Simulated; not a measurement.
# Si3N4: one candidate of a structure search

Where does this trial cell of Si3N4 go when cell and atoms are let free?

Computed with an electronic-structure code (DFT PBE, scalar-relativistic, plane waves, PAW, unless a step's input says otherwise).

### Step 1. The starting structure

It takes space group Fm-3m (No. 225, cubic). Conventional cell: a = 8.350 Å, b = 8.350 Å, c = 8.350 Å, α = 90.00°, β = 90.00°, γ = 90.00°. Around Si (site symmetry mmm) lie 4 N at 1.74 Å. N (site symmetry 3m) is surrounded by 3 Si at 1.74 Å.

Coordinates:

```xyz
14
Lattice="0.0000 4.1752 4.1752 4.1752 0.0000 4.1752 4.1752 4.1752 0.0000" Properties=species:S:1:pos:R:3 pbc="T T T"
Si    2.0876    4.1752    2.0876
Si    0.0000    2.0876    2.0876
Si    2.0876    2.0876    0.0000
Si    2.0876    0.0000    2.0876
Si    4.1752    2.0876    2.0876
Si    2.0876    2.0876    4.1752
N     5.3646    7.1611    5.3646
N     1.1894    1.1894    1.1894
N     7.1611    7.1611    7.1611
N     1.1894    2.9859    2.9859
N     5.3646    5.3646    7.1611
N     7.1611    5.3646    5.3646
N     2.9859    2.9859    1.1894
N     2.9859    1.1894    2.9859
```

Recipe of the guess: 3-, 4-connected net, the two elements on its two kinds of vertex (Fm-3m, No. 225). Its size is a rough estimate.

### Step 2. The guess as it stands, on a coarse mesh

input.yaml

```yaml
crystal:
  lattice:
    - [0.0, 4.17523004, 4.17523004]
    - [4.17523004, 0.0, 4.17523004]
    - [4.17523004, 4.17523004, 0.0]
  atoms:
    - { symbol: Si, position: [0.5, 0.0, 0.5] }
    - { symbol: Si, position: [0.5, 0.0, 0.0] }
    - { symbol: Si, position: [0.0, 0.0, 0.5] }
    - { symbol: Si, position: [0.0, 0.5, 0.0] }
    - { symbol: Si, position: [0.0, 0.5, 0.5] }
    - { symbol: Si, position: [0.5, 0.5, 0.0] }
    - { symbol: "N", position: [0.857569, 0.427293, 0.857569] }
    - { symbol: "N", position: [0.142431, 0.142431, 0.142431] }
    - { symbol: "N", position: [0.857569, 0.857569, 0.857569] }
    - { symbol: "N", position: [0.572707, 0.142431, 0.142431] }
    - { symbol: "N", position: [0.857569, 0.857569, 0.427293] }
    - { symbol: "N", position: [0.427293, 0.857569, 0.857569] }
    - { symbol: "N", position: [0.142431, 0.142431, 0.572707] }
    - { symbol: "N", position: [0.142431, 0.572707, 0.142431] }
basis:
  ecutwfc: 420
kpoints:
  mp_grid: { grid: [4, 4, 4] }
hamiltonian:
  xc: pbe
scf:
  occupations: { method: gaussian, width: 0.1 }
  lower_state_search: "off"
output:
  forces: true
  stress: true
  eigenvalues: true
```

The run is started by

```bash
> dft run input.yaml --threads 1 --pin off --max-ram 2560MiB --backend cpu --events-out ev --progress --plain --runs-dir out
```

Log (excerpt; [...] marks lines left out):

```text
Warning: RAYON_NUM_THREADS=1 ignored (pool sized by the plan → 1); use --threads N
[...]
Pseudopotentials: kind: paw
Pseudopotential: Si, paw, valence charge 4, recommended cutoff 420 eV (normal), Si.paw
Pseudopotential: N, paw, valence charge 5, recommended cutoff 420 eV (normal), N.paw
Functional definition: PBE
[...]
Crystal: 14 atoms, lattice volume = 145.570 Å³
Basis set: ecut = 420 eV, 2741 PW (Γ), exchange–correlation on 80×80×80 points (8 copies of the dense FFT grid, shifted against one another)
Bands: 46, of which v1, the nominal top of the filled ones, is band 32 counted from 1 (31 counted from 0)
Symmetry: 48 space group operations
Space group: Fm-3m (ITA 225), of the structure as read, at distance tolerance 5.3e-5 Å
[...]
Entropy (-TS):   -0.042956 eV (-3.068 meV/atom)
Fermi energy:    9.440685 eV
[...]
--- Forces (eV/Å), atoms counted from 1 ---
  atom   1  Si    -0.00000000     0.00000000     0.00000000
  atom   2  Si    -0.00000000     0.00000000     0.00000000
  atom   3  Si    -0.00000000    -0.00000000    -0.00000000
  atom   4  Si    -0.00000000    -0.00000000    -0.00000000
  atom   5  Si    -0.00000000     0.00000000    -0.00000000
  atom   6  Si    -0.00000000     0.00000000    -0.00000000
  atom   7  N      0.05935886    -0.05935886     0.05935886
  atom   8  N      0.05935886     0.05935886     0.05935886
[...]
--- Stress (GPa, compression-positive) ---
       24.266674       0.000000       0.000000
        0.000000      24.266674       0.000000
        0.000000       0.000000      24.266674
  P = ⅓ Tr σ = 24.2667 GPa (242.667 kbar)
--- Band table (eV; the first three rows and the last of 8) ---
[...]
```

Wall time 3.4 s (1 thread of Intel Xeon Platinum 8259CL at 2.50GHz (Skylake/Cascade Lake), shared host); peak memory 0.44 GiB.

The probe gives pressure 24.3 GPa, largest force 0.10 eV/Å, gap on this mesh none (metal). A cheap, loose relaxation comes first.

### Step 3. Spin check on a coarse mesh

input.yaml

```yaml
crystal:
  lattice:
    - [0.0, 4.17523004, 4.17523004]
    - [4.17523004, 0.0, 4.17523004]
    - [4.17523004, 4.17523004, 0.0]
  atoms:
    - { symbol: Si, position: [0.5, 0.0, 0.5] }
    - { symbol: Si, position: [0.5, 0.0, 0.0] }
    - { symbol: Si, position: [0.0, 0.0, 0.5] }
    - { symbol: Si, position: [0.0, 0.5, 0.0] }
    - { symbol: Si, position: [0.0, 0.5, 0.5] }
    - { symbol: Si, position: [0.5, 0.5, 0.0] }
    - { symbol: "N", position: [0.857569, 0.427293, 0.857569], spin: 1.0 }
    - { symbol: "N", position: [0.142431, 0.142431, 0.142431], spin: 1.0 }
    - { symbol: "N", position: [0.857569, 0.857569, 0.857569], spin: 1.0 }
    - { symbol: "N", position: [0.572707, 0.142431, 0.142431], spin: 1.0 }
    - { symbol: "N", position: [0.857569, 0.857569, 0.427293], spin: 1.0 }
    - { symbol: "N", position: [0.427293, 0.857569, 0.857569], spin: 1.0 }
    - { symbol: "N", position: [0.142431, 0.142431, 0.572707], spin: 1.0 }
    - { symbol: "N", position: [0.142431, 0.572707, 0.142431], spin: 1.0 }
basis:
  ecutwfc: 420
kpoints:
  mp_grid: { grid: [4, 4, 4] }
hamiltonian:
  xc: pbe
scf:
  occupations: { method: gaussian, width: 0.1 }
  lower_state_search: "off"
output:
  forces: true
  stress: true
  eigenvalues: true
  populations: true
magnetization:
  spin_polarized: true
```

The run is started by

```bash
> dft run input.yaml --threads 1 --pin off --max-ram 2560MiB --backend cpu --events-out ev --progress --plain --runs-dir out
```

Log (excerpt; [...] marks lines left out):

```text
[...]
SCF converged after 20 iterations
Magnetization: -0.0000 μB (32.0000 up, 32.0000 down)
Absolute magnetization: 0.0000 μB (∫|ρ↑−ρ↓|, with the PAW one-centre terms)
Spin contamination: 0.0000 ħ² per cell (⟨S²⟩ above its minimum at these occupations)
[...]
Free energy (F): -6880.230447 eV
[...]
E sigma→0 (E₀):  -6880.208969 eV
Entropy (-TS):   -0.042956 eV (-3.068 meV/atom)
Fermi energy:    9.440660 eV
[...]
     1     Si      2.7593     0.0000
     2     Si      2.7593     0.0000
     3     Si      2.7593     0.0000
     4     Si      2.7593     0.0000
     5     Si      2.7593     0.0000
     6      N      5.7851    -0.0000
     7      N      5.7851    -0.0000
     8      N      5.7851    -0.0000
     9      N      5.7851    -0.0000
    10      N      5.7851    -0.0000
    11      N      5.7851    -0.0000
    12      N      5.7851    -0.0000
    13      N      5.7851    -0.0000
  spilling = 0.018183 (of n_electrons = 64.000000)
```

Wall time 16 s (1 thread of Intel Xeon Platinum 8259CL at 2.50GHz (Skylake/Cascade Lake), shared host); peak memory 0.49 GiB.

Site by site:

```tsv
atom	Löwdin electrons
Si1	2.76
Si2	2.76
Si3	2.76
Si4	2.76
Si5	2.76
Si6	2.76
N7	5.79
N8	5.79
N9	5.79
N10	5.79
N11	5.79
N12	5.79
N13	5.79
N14	5.79
```

The Löwdin counts miss 1.16 of the 64 electrons, which the atomic orbitals do not span, so they are no charges.

The same cell is solved with trial moments on N. The largest site moment that stays is 0.00 μB and the cell's total 0.00 μB. The workflow keeps spin only above 0.25 μB on a site, so the next run goes without spin.

[end of part 1 of 3]
